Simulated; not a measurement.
# Hf2S: P on a S site, part 2 of 3

What does P on a S site do to the electrons of Hf2S (P6_3/mmc host)? The defect is relaxed in a supercell and its densities are compared with the perfect crystal's.

DFT PBE, scalar-relativistic, plane waves, PAW. The steps go on from the part before.

## (4) The neutral defect

input.yaml reads:

```yaml
crystal:
  lattice:
    - [10.122821, 0.0, 0.0]
    - [-5.061411, 8.76662, 0.0]
    - [0.0, 0.0, 11.717407]
  atoms:
    - { symbol: Hf, position: [0.2216257674, 0.1107131154, 0.8999619624], spin: 0.2 }
    - { symbol: Hf, position: [0.2221701879, 0.4441604113, 0.9002903923] }
    - { symbol: Hf, position: [0.2221688883, 0.7777929178, 0.9002883581] }
    - { symbol: Hf, position: [0.5555795581, 0.110947109, 0.8995302349] }
    - { symbol: Hf, position: [0.5555656349, 0.444408797, 0.8995304344] }
    - { symbol: Hf, position: [0.5558116333, 0.7777940729, 0.900298901] }
    - { symbol: Hf, position: [0.8892691145, 0.1106887547, 0.8999641154], spin: 0.2 }
    - { symbol: Hf, position: [0.8890465086, 0.4444061454, 0.8995362252] }
    - { symbol: Hf, position: [0.8892847222, 0.7783644611, 0.8999494782], spin: 0.2 }
    - { symbol: Hf, position: [0.1112007922, 0.2222250943, 0.3997310966] }
    - { symbol: Hf, position: [0.1108690783, 0.5553259963, 0.4001429242] }
    - { symbol: Hf, position: [0.1111922653, 0.8887663712, 0.3997303699] }
    - { symbol: Hf, position: [0.4447256963, 0.2222609313, 0.4005053267] }
    - { symbol: Hf, position: [0.4446428375, 0.5553339512, 0.4001578686] }
    - { symbol: Hf, position: [0.4446601412, 0.8891139951, 0.4001584821] }
    - { symbol: Hf, position: [0.7776972011, 0.222255479, 0.4004911857] }
    - { symbol: Hf, position: [0.7777099867, 0.5552475499, 0.4005037433] }
    - { symbol: Hf, position: [0.7777490529, 0.8887711416, 0.3997171935] }
    - { symbol: Hf, position: [0.2216082126, 0.1106973855, 0.6001021108], spin: 0.2 }
    - { symbol: Hf, position: [0.2221830253, 0.444171666, 0.5997626025] }
    - { symbol: Hf, position: [0.2221800613, 0.7778115508, 0.5997662623] }
    - { symbol: Hf, position: [0.5555501039, 0.1109504785, 0.6005432105] }
    - { symbol: Hf, position: [0.5555565971, 0.4444011924, 0.6005291666] }
    - { symbol: Hf, position: [0.5558257743, 0.7778034137, 0.5997592573] }
    - { symbol: Hf, position: [0.8892597581, 0.1106897468, 0.6000913648], spin: 0.2 }
    - { symbol: Hf, position: [0.8890345561, 0.4444094825, 0.6005277936] }
    - { symbol: Hf, position: [0.8892656184, 0.778360997, 0.6001011547], spin: 0.2 }
    - { symbol: Hf, position: [0.1112007247, 0.2222288794, 0.1003260972] }
    - { symbol: Hf, position: [0.1108910807, 0.5553232223, 0.0999119735] }
    - { symbol: Hf, position: [0.1111959488, 0.8887618045, 0.100324713] }
    - { symbol: Hf, position: [0.4447443232, 0.2222610944, 0.0995614322] }
    - { symbol: Hf, position: [0.4446231703, 0.5553301313, 0.0998947456] }
    - { symbol: Hf, position: [0.4446430206, 0.889091186, 0.0998965263] }
    - { symbol: Hf, position: [0.7777245931, 0.2222629637, 0.0995679041] }
    - { symbol: Hf, position: [0.7777186899, 0.5552432043, 0.0995531721] }
    - { symbol: Hf, position: [0.7777428001, 0.8887603783, 0.100325113] }
    - { symbol: P, position: [4.70269e-05, -6.7277e-05, 0.7500305056], spin: 0.2 }
    - { symbol: S, position: [0.0001637554, 0.3334320301, 0.7500278207] }
    - { symbol: S, position: [0.0001798554, 0.6665049868, 0.7500261109] }
    - { symbol: S, position: [0.3334572285, -0.0001916318, 0.7500613413] }
    - { symbol: S, position: [0.3334708398, 0.3334559076, 0.7500287056] }
    - { symbol: S, position: [0.3333795321, 0.6665966822, 0.7500101495] }
    - { symbol: S, position: [0.6665202405, -0.0001999184, 0.7500291137] }
    - { symbol: S, position: [0.6667301739, 0.3332694637, 0.7500378221] }
    - { symbol: S, position: [0.6665218062, 0.6665070225, 0.7500347] }
    - { symbol: S, position: [5.84302e-05, -7.43253e-05, 0.2500127161] }
    - { symbol: S, position: [-0.000418592, 0.333196158, 0.2500314888] }
    - { symbol: S, position: [-0.000424115, 0.6661539506, 0.2500252041] }
    - { symbol: S, position: [0.3338016415, 0.0003742898, 0.2500351832] }
    - { symbol: S, position: [0.3338014689, 0.333209502, 0.2500197855] }
    - { symbol: S, position: [0.3333962146, 0.666598806, 0.2500412301] }
    - { symbol: S, position: [0.6667607514, 0.000385602, 0.2500150465] }
    - { symbol: S, position: [0.666720752, 0.3332622588, 0.2500386822] }
    - { symbol: S, position: [0.6667610967, 0.6661483478, 0.2500123762] }
magnetization:
  spin_polarized: true
basis:
  ecutwfc: 420
  fft_grid_basis: typed
kpoints:
  mp_grid: { grid: [3, 3, 1] }
hamiltonian:
  xc: pbe
  pseudopotentials: { kind: paw }
scf:
  occupations: { method: gaussian, width: 0.05 }
output:
  forces: true
  stress: false
  eigenvalues: true
  bader: true
  write_density: true
  volumetric_format: npy
  populations: true
```

Command:

```bash
$ dft run input.yaml --threads 8 --pin off --max-ram 16384MiB --backend cpu --events-out ev --progress --plain --runs-dir out
```

The program printed:

```text
Warning: RAYON_NUM_THREADS=8 ignored (pool sized by the plan → 8); use --threads N
[... 10 set-up lines as earlier in the session ...]
Crystal: 54 atoms, lattice volume = 1039.837 Å³
Basis set: ecut = 420 eV, 20271 PW (Γ), exchange–correlation on 144×144×160 points (8 copies of the dense FFT grid, shifted against one another)
Bands: 627, of which v1, the nominal top of the filled ones, is band 522 counted from 1 (521 counted from 0)
[... 2 set-up lines as earlier in the session ...]
Magnetic group: BNS 1.1 (UNI 1), of the structure as read, at distance tolerance 1.0e-4 Å
k-points: 5 of 9 (time reversal used)
[... 8 set-up lines as earlier in the session ...]
Starting moments: Σ|m| = 1.4 μB on 7 of 54 sites
[... 2 set-up lines as earlier in the session ...]
SCF iter   1: F=—  HF=-582162.088655 eV  |F-HF|=—  |Δ(HF+E_count)|=         —  Δρ=3.43e-2 (↑3.40e-2 ↓3.43e-2)  dr2=2.46e2  dr2_m=2.68e-2  M=0.138 μB ∫|m|=0.288 μB  β_m=0.30  ethr=3.10e-3  ⟨swp⟩=5.3  Hψ=18436  notcnv=0  defer=218
Mixer restart at iter 1: flushing history
preconditioner: auto → Kerker (q_TF=auto, 2.730 Å⁻¹)  [metal: Δε(μ)=0.023 eV  Ē_g=16.976 eV  σ=0.050 eV  W_gap=0.25  n_scr=364 (ndim 8)  ℏωp=35.9 eV  f_vac=0.000  D(μ)=17.73/eV (n_scr^D=84)]
spin=Collinear: Kerker preconditioning applied to the charge; magnetization (m = ρ↑ − ρ↓) channel mixes plain (no charge-response kernel on spin).
SCF iter   2: F=—  HF=-582146.120278 eV  |F-HF|=—  |Δ(HF+E_count)|=    1.60e1  Δρ=2.59e-2 (↑2.57e-2 ↓2.59e-2)  dr2=1.58e2  dr2_m=1.37e-2  M=0.155 μB ∫|m|=0.249 μB  β_m=0.65  ethr=3.10e-3  ⟨swp⟩=2.0  Hψ=7475  notcnv=0  defer=894
[... 10 lines left out ...]
SCF iter  13: F=—  HF=-582113.363075 eV  |F-HF|=—  |Δ(HF+E_count)|=   3.35e-6  Δρ=4.55e-6 (↑4.55e-6 ↓4.55e-6)  dr2=4.25e-6  dr2_m=1.85e-11  M=-0.000 μB ∫|m|=0.000 μB  β_m=0.80  ethr=1.15e-9  ⟨swp⟩=2.0  Hψ=9880  notcnv=0  defer=964
SCF iter  14: F=—  HF=-582113.363075 eV  |F-HF|=—  |Δ(HF+E_count)|=   3.45e-8  Δρ=1.56e-6 (↑1.56e-6 ↓1.56e-6)  dr2=2.60e-7  dr2_m=3.07e-12  M=-0.000 μB ∫|m|=0.000 μB  β_m=0.90  ethr=4.07e-10  ⟨swp⟩=2.0  Hψ=6930  notcnv=0  defer=964
SCF iter  15: F=-582113.363075 eV  HF=-582113.363075 eV  |F-HF|=6.94e-8  |Δ(HF+E_count)|=   1.46e-8  Δρ=7.03e-7 (↑7.03e-7 ↓7.03e-7)  dr2=3.82e-8  dr2_m=2.45e-13  M=-0.000 μB ∫|m|=0.000 μB  ethr=9.59e-12  ⟨swp⟩=11.8  Hψ=39175  notcnv=0
SCF 1 converged in 15 iterations: F = -582113.363075 eV  dr2 = 3.82e-8
WARN: the starting moments were not kept: the SCF closed with an absolute magnetisation of 3.3e-6 μB, where they sum to 1.4 μB in size (7 sites). That is at most 0.1 of that sum. Measured as dr2_m measures the in/out step, that magnetisation stands 5.6e-14 eV from none, at or under the dr2_threshold of 1.0e-7 eV: it is no larger than a step whose dr2_m would equal this threshold. The system may hold no moment; this SCF shows only that its start led to no more than that. To try another start: raise the starting moments (crystal.atoms[].spin, magnetization.per_species, magnetization.initial_magnetization, or on a non-collinear deck that types none of these the spinor_matrix: blocks that start its atoms; where the total moment is fixed, keep their sum and leave initial_magnetization as it is; typed ones take the place of any that the run laid by itself, positive ones on a crystal's lanthanoids without a Hubbard term where scf.initial_density.shell_occupations: [] is typed) or, if the notice of its spin-set hold's release reads "site moments contracting" or "site moments show no strong build", lengthen the hold (scf.mixing.spin_hold: { on: { confirm: 4 } }). Each may lead to a state that holds a moment. A second SCF, from the converged charge density, with the starting moments and any scf.initial_density.shell_occupations laid on it anew, would have followed, and was not run: the deck does not ask for one (magnetization.retry_lost_moments is false, the default). To let it run, set magnetization.retry_lost_moments: true and run the deck again, where that key's refused combinations let it; where memory then withholds it, that run's warning says so.
some or all of what a close reads of its open shells is tried by no SCF: some or all of their fillings by name were not asked, since the model of its bands would take too long in so large a cell. Whether a lower state lies along it is not known (a run that goes on reads the state that it goes on from)
SCF converged after 15 iterations
Magnetization: -0.0000 μB (521.5000 up, 521.5000 down)
Absolute magnetization: 0.0000 μB (∫|ρ↑−ρ↓|, with the PAW one-centre terms)
Spin contamination: 0.0000 ħ² per cell (⟨S²⟩ above its minimum at these occupations)
Per-site moments (μB) at R_I (Å): [(6.133316709098569e-8, 1.080377349731714), (-1.8104176062504547e-8, 1.0825924085040954), (-3.218425935745016e-8, 1.0825075020899306), (-1.448167493511483e-9, 1.080339742715032), (-2.3309100036059826e-8, 1.0803617288690803), (-2.109529873906587e-8, 1.0825792442154734), (2.6987521341663322e-8, 1.0802642202962105), (-4.5896914270485365e-9, 1.0803842321535757), (5.494520521928742e-8, 1.080308781263945), (-4.214334808446399e-8, 1.081622344735989), (-9.228015351701756e-9, 1.0824366513499855), (-2.6008942018378073e-8, 1.0816031365893388), (3.900816331543456e-8, 1.082950292472466), (7.175224490620884e-9, 1.0825114235563693), (1.6209900476486184e-9, 1.082448301250769), (7.476935323218668e-9, 1.0829098493734395), (1.510908590742721e-8, 1.0829202084232705), (-2.4998894250029492e-8, 1.0816041428260883), (4.2105531253814745e-8, 1.080320341605271), (-1.8876830169316512e-8, 1.0826024283400262), (-1.7017038334183848e-8, 1.0825731860647345), (-2.2629592167183443e-8, 1.080389940836904), (-2.7947728933912355e-8, 1.0803405097251637), (-2.0419520298781174e-8, 1.082596145415341), (3.412063066138595e-8, 1.080309907818916), (-1.0003691517357104e-8, 1.0803627702935001), (3.704731721096491e-8, 1.080351715919212), (-3.170191709139235e-8, 1.0815298150875765), (-1.5896326303411261e-9, 1.0824583752012205), (-3.7992008211238625e-8, 1.0815294325458285), (1.1874831153676221e-8, 1.082924421330257), (-2.245684482818355e-8, 1.0824589774873563), (-8.716140688624886e-10, 1.082430056351695), (2.0090422225442602e-8, 1.0828490764349528), (-3.000200444866867e-9, 1.0828507574144868), (-2.1438116288999364e-8, 1.0815663887714952), (-2.4709926236992054e-8, 1.0802642202962105), (6.738390049893975e-9, 1.0803842321535757), (7.585944964069231e-9, 1.0803627702935001), (4.788745367064813e-9, 1.080339742715032), (6.0564000089477755e-9, 1.0803405097251637), (4.5380957613029406e-11, 1.0836318011161281), (4.47271795723183e-9, 1.080350912153932), (6.455681732935181e-10, 1.0809045628936553), (4.265041170227734e-9, 1.0803617288690803), (1.1306691376265691e-8, 1.0815294325458285), (2.0981947503211703e-9, 1.08234496731085), (8.075219776645042e-9, 1.0823945700137318), (7.716399364624039e-9, 1.0823814536803231), (3.0083022988696217e-9, 1.082353479450113), (5.333963445456396e-9, 1.0834742300831461), (3.6218071844255984e-9, 1.082358944414358), (9.761100023014202e-10, 1.0831518889787592), (7.496446934311233e-9, 1.0823631061994874)]
Free energy (F): -582113.363075 eV
Harris-Foulkes:  -582113.363075 eV  (|F-HF|=6.94e-8)
Internal energy: -582113.342976 eV  (E = F + TS)
E sigma→0 (E₀):  -582113.353026 eV
Entropy (-TS):   -0.020099 eV (-0.372 meV/atom)
Fermi energy:    18.320284 eV
--- Per-component energies (eV) ---
  E_band       = 701.282627
  E_kinetic    = 17178.031300
  E_local      = -200571.614247  (includes V_loc(G=0)·N_el)
  E_nonlocal   = -44286.883258
  E_hartree    = 94199.038572
  E_xc         = -12539.589159
  E_vxc        = -11166.762055  (∫ρ·V_xc dr)
  E_paw        = -260159.467598  (= ΣΔE_a)
  E_vpaw       = 51150.459233  (= ΣTr[D̂ρ^β])
  E_aug_tail   = -0.000016  (compensation charges beyond the density's cutoff)
  E_ewald      = -175932.858570
  E_smearing   = -0.020099  (= −TS)
  E_closure    = 0.000000  (closes the sum)
  Σ components = -582113.363075   (vs F -582113.363075, Δ=0.00e0)
--- Forces (eV/Å), atoms counted from 1 ---
  atom   1  Hf     0.00000978     0.00007595     0.00124402
  atom   2  Hf    -0.00003463     0.00063491    -0.00071904
  atom   3  Hf     0.00062770    -0.00035227     0.00151611
  atom   4  Hf    -0.00053205    -0.00001828     0.00026701
  atom   5  Hf    -0.00029117     0.00026650     0.00019764
  atom   6  Hf    -0.00077834    -0.00017954    -0.00143954
  atom   7  Hf    -0.00133291     0.00115742     0.00088559
  atom   8  Hf    -0.00025833     0.00032256    -0.00096129
  atom   9  Hf    -0.00055072    -0.00132841     0.00162231
  atom  10  Hf     0.00041124    -0.00032298     0.00178239
  atom  11  Hf     0.00138757     0.00132408     0.00330243
  atom  12  Hf     0.00035000    -0.00000347     0.00165863
  atom  13  Hf    -0.00058378    -0.00062930     0.00142968
  atom  14  Hf    -0.00080173     0.00055985     0.00090732
  atom  15  Hf    -0.00081181    -0.00189161     0.00192632
  atom  16  Hf     0.00091784    -0.00033498     0.00372029
  atom  17  Hf     0.00008286     0.00043240     0.00217536
  atom  18  Hf     0.00058064    -0.00058111     0.00194069
  atom  19  Hf     0.00098402     0.00055171    -0.00058214
  atom  20  Hf    -0.00068035    -0.00069114    -0.00018429
  atom  21  Hf    -0.00031299    -0.00008985    -0.00105095
  atom  22  Hf     0.00092020    -0.00039917    -0.00036789
  atom  23  Hf     0.00025614     0.00083453     0.00060417
  atom  24  Hf    -0.00066649    -0.00008228     0.00029590
  atom  25  Hf    -0.00090615     0.00107037    -0.00093851
  atom  26  Hf     0.00017539    -0.00013693     0.00008761
  atom  27  Hf     0.00040587    -0.00079000    -0.00076759
  atom  28  Hf     0.00057403    -0.00017621    -0.00228634
  atom  29  Hf    -0.00013022     0.00147463    -0.00196195
  atom  30  Hf     0.00092935     0.00017634    -0.00192165
  atom  31  Hf    -0.00110024    -0.00067741    -0.00230119
  atom  32  Hf     0.00003827     0.00041316    -0.00073673
  atom  33  Hf    -0.00095768    -0.00079267    -0.00104432
  atom  34  Hf    -0.00043032    -0.00030640    -0.00325236
  atom  35  Hf     0.00004223     0.00023944    -0.00268021
  atom  36  Hf     0.00045841    -0.00010029    -0.00205041
  atom  37  P      0.00122317    -0.00065338    -0.00041570
  atom  38  S      0.00077852     0.00133478    -0.00032470
  atom  39  S     -0.00011548     0.00050156    -0.00018244
  atom  40  S      0.00053907    -0.00104296    -0.00257134
  atom  41  S     -0.00135280     0.00007853    -0.00002866
  atom  42  S      0.00143481    -0.00047361     0.00172078
  atom  43  S      0.00015512    -0.00098150    -0.00014019
  atom  44  S      0.00035327    -0.00067316    -0.00037963
  atom  45  S     -0.00075841     0.00061375    -0.00059348
  atom  46  S     -0.00023424    -0.00040880     0.00130028
  atom  47  S     -0.00022593     0.00111897     0.00024896
  atom  48  S      0.00068311     0.00043559     0.00011212
  atom  49  S      0.00040127     0.00064160    -0.00056270
  atom  50  S      0.00069248     0.00037286     0.00087828
  atom  51  S     -0.00004381    -0.00043114    -0.00064868
  atom  52  S     -0.00032745    -0.00015659     0.00086843
  atom  53  S     -0.00006747    -0.00042362    -0.00074005
  atom  54  S     -0.00112710     0.00049786     0.00114211
  max |Σ_I F_I| component: 4.51e-7 eV/Å
--- Band table (eV; the first three rows and the last of 10) ---
[... 4 lines left out ...]
--- Löwdin populations: 54 sites ---
  site symbol       q [e]    m [muB]
     0     Hf     25.7845     0.0000
     1     Hf     25.7865    -0.0000
     2     Hf     25.7865    -0.0000
     3     Hf     25.7957     0.0000
     4     Hf     25.7957    -0.0000
     5     Hf     25.7865    -0.0000
     6     Hf     25.7845     0.0000
     7     Hf     25.7957    -0.0000
     8     Hf     25.7845     0.0000
     9     Hf     25.7925    -0.0000
    10     Hf     25.7940    -0.0000
    11     Hf     25.7925    -0.0000
    12     Hf     25.7937     0.0000
    13     Hf     25.7940     0.0000
    14     Hf     25.7940     0.0000
    15     Hf     25.7937     0.0000
    16     Hf     25.7937     0.0000
    17     Hf     25.7925    -0.0000
    18     Hf     25.7845     0.0000
    19     Hf     25.7865    -0.0000
    20     Hf     25.7864    -0.0000
    21     Hf     25.7956    -0.0000
    22     Hf     25.7957    -0.0000
    23     Hf     25.7865    -0.0000
    24     Hf     25.7845     0.0000
    25     Hf     25.7956    -0.0000
    26     Hf     25.7845     0.0000
    27     Hf     25.7925    -0.0000
    28     Hf     25.7940    -0.0000
    29     Hf     25.7925    -0.0000
    30     Hf     25.7937     0.0000
    31     Hf     25.7940    -0.0000
    32     Hf     25.7940    -0.0000
    33     Hf     25.7937     0.0000
    34     Hf     25.7937    -0.0000
    35     Hf     25.7925    -0.0000
    36      P      5.3062    -0.0000
    37      S      6.1543     0.0000
    38      S      6.1543     0.0000
    39      S      6.1543     0.0000
    40      S      6.1543     0.0000
    41      S      6.1674    -0.0000
    42      S      6.1543     0.0000
    43      S      6.1565    -0.0000
    44      S      6.1543     0.0000
    45      S      6.1608     0.0000
    46      S      6.1631     0.0000
    47      S      6.1632     0.0000
    48      S      6.1633     0.0000
    49      S      6.1633     0.0000
    50      S      6.1659     0.0000
    51      S      6.1632     0.0000
    52      S      6.1595     0.0000
    53      S      6.1632     0.0000
  spilling = 0.004312 (of n_electrons = 1043.000000)
--- Bader charges: 54 sites ---
  site symbol  charge [e]  shift [e]    m [muB]
     0     Hf      0.7638     0.0004     0.0000
     1     Hf      0.6814     0.0003     0.0000
     2     Hf      0.6817     0.0003     0.0000
     3     Hf      0.6831     0.0003     0.0000
     4     Hf      0.6830     0.0003     0.0000
     5     Hf      0.6813     0.0003     0.0000
     6     Hf      0.7638     0.0004     0.0000
     7     Hf      0.6829     0.0003     0.0000
     8     Hf      0.7639     0.0004     0.0000
     9     Hf      0.6464     0.0003     0.0000
    10     Hf      0.6727     0.0003     0.0000
    11     Hf      0.6464     0.0003     0.0000
    12     Hf      0.6638     0.0003     0.0000
    13     Hf      0.6724     0.0003     0.0000
    14     Hf      0.6725     0.0003     0.0000
    15     Hf      0.6640     0.0003     0.0000
    16     Hf      0.6639     0.0003     0.0000
    17     Hf      0.6465     0.0003     0.0000
    18     Hf      0.7637     0.0004     0.0000
    19     Hf      0.6816     0.0003     0.0000
    20     Hf      0.6816     0.0003     0.0000
    21     Hf      0.6830     0.0003     0.0000
    22     Hf      0.6829     0.0003     0.0000
    23     Hf      0.6815     0.0003     0.0000
    24     Hf      0.7638     0.0004     0.0000
    25     Hf      0.6830     0.0003     0.0000
    26     Hf      0.7638     0.0004     0.0000
    27     Hf      0.6466     0.0003     0.0000
    28     Hf      0.6725     0.0003     0.0000
    29     Hf      0.6465     0.0003     0.0000
    30     Hf      0.6639     0.0003     0.0000
    31     Hf      0.6724     0.0003     0.0000
    32     Hf      0.6724     0.0003     0.0000
    33     Hf      0.6640     0.0003     0.0000
    34     Hf      0.6639     0.0003     0.0000
    35     Hf      0.6466     0.0003     0.0000
    36      P     -1.5411     0.0013     0.0000
    37      S     -1.3580     0.0006     0.0000
    38      S     -1.3581     0.0006     0.0000
    39      S     -1.3581     0.0006     0.0000
    40      S     -1.3580     0.0006     0.0000
    41      S     -1.3586     0.0006     0.0000
    42      S     -1.3581     0.0006     0.0000
    43      S     -1.3646     0.0006     0.0000
    44      S     -1.3581     0.0006     0.0000
    45      S     -1.3635     0.0006     0.0000
    46      S     -1.3615     0.0006     0.0000
    47      S     -1.3615     0.0006     0.0000
    48      S     -1.3614     0.0006     0.0000
    49      S     -1.3614     0.0006     0.0000
    50      S     -1.3625     0.0006     0.0000
    51      S     -1.3615     0.0006     0.0000
    52      S     -1.3596     0.0006     0.0000
    53      S     -1.3615     0.0006     0.0000
  estimated error of the sums over rays = 6.2e-4 e
```

It took 5.4 min on 8 threads of Intel Xeon Platinum 8488C (Sapphire Rapids), shared host; peak memory 8.1 GiB.

Density of the defect cell less that of the perfect one in a lattice plane of the grid's cell (edges 10.12 and 10.12 Å, at 0.750 of the third edge), which holds P and S.

Ten even steps from ' ' (-543.21 × 10⁻³ e/Å³) to '@' (24.84 × 10⁻³ e/Å³):
```
  ++@@@@@@@@@@@@@@@@@@@@@@@@@@@@@@@@@@@@@@@@==  
%%@@@@@@@@@@@@@@@@@@@@@@@@@@@@@@@@@@@@@@@@@@##**
@@@@@@@@@@@@@@@@@@@@@@@@@@@@@@@@@@@@@@@@@@@@@@@@
@@@@@@@@@@@@@@@@@@@@@@@@@@@@@@@@@@@@@@@@@@@@@@@@
@@@@@@@@@@@@@@@@@@@@@@@@@@@@@@@@@@@@@@@@@@@@@@@@
@@@@@@@@@@@@@@@@@@@@@@@@@@@@@@@@@@@@@@@@@@@@@@@@
@@@@@@@@@@@@@@@@@@@@@@@@@@@@@@@@@@@@@@@@@@@@@@@@
@@@@@@@@@@@@@@@@@@@@@@@@@@@@@@@@@@@@@@@@@@@@@@@@
@@@@@@@@@@@@@@@@@@@@@@@@@@@@@@@@@@@@@@@@@@@@@@@@
@@@@@@@@@@@@@@@@@@@@@@@@@@@@@@@@@@@@@@@@@@@@@@@@
@@@@@@@@@@@@@@@@@@@@@@@@@@@@@@@@@@@@@@@@@@@@@@@@
@@@@@@@@@@@@@@@@@@@@@@@@@@@@@@@@@@@@@@@@@@@@@@@@
@@@@@@@@@@@@@@@@@@@@@@@@@@@@@@@@@@@@@@@@@@@@@@@@
@@@@@@@@@@@@@@@@@@@@@@@@@@@@@@@@@@@@@@@@@@@@@@@@
@@@@@@@@@@@@@@@@@@@@@@@@@@@@@@@@@@@@@@@@@@@@@@@@
@@@@@@@@@@@@@@@@@@@@@@@@@@@@@@@@@@@@@@@@@@@@@@@@
@@@@@@@@@@@@@@@@@@@@@@@@@@@@@@@@@@@@@@@@@@@@@@@@
%%**##@@@@@@@@@@@@@@@@@@@@@@@@@@@@@@@@@@@@@@@@@@
    ==@@@@@@@@@@@@@@@@@@@@@@@@@@@@@@@@@@@@@@@@++
%%  **@@@@@@@@@@@@@@@@@@@@@@@@@@@@@@@@@@@@@@**  
```
Columns run along the first of these edges and rows up along the second, over one cell in 24 and 20 even steps from the bottom left corner. Atoms in the plane (fractional): P at (0.00, 1.00), S at (0.00, 0.33), S at (0.00, 0.67), S at (0.33, 1.00), S at (0.33, 0.33), S at (0.33, 0.67), S at (0.67, 1.00), S at (0.67, 0.33), S at (0.67, 0.67).

(Continued in part 3 of 3.)
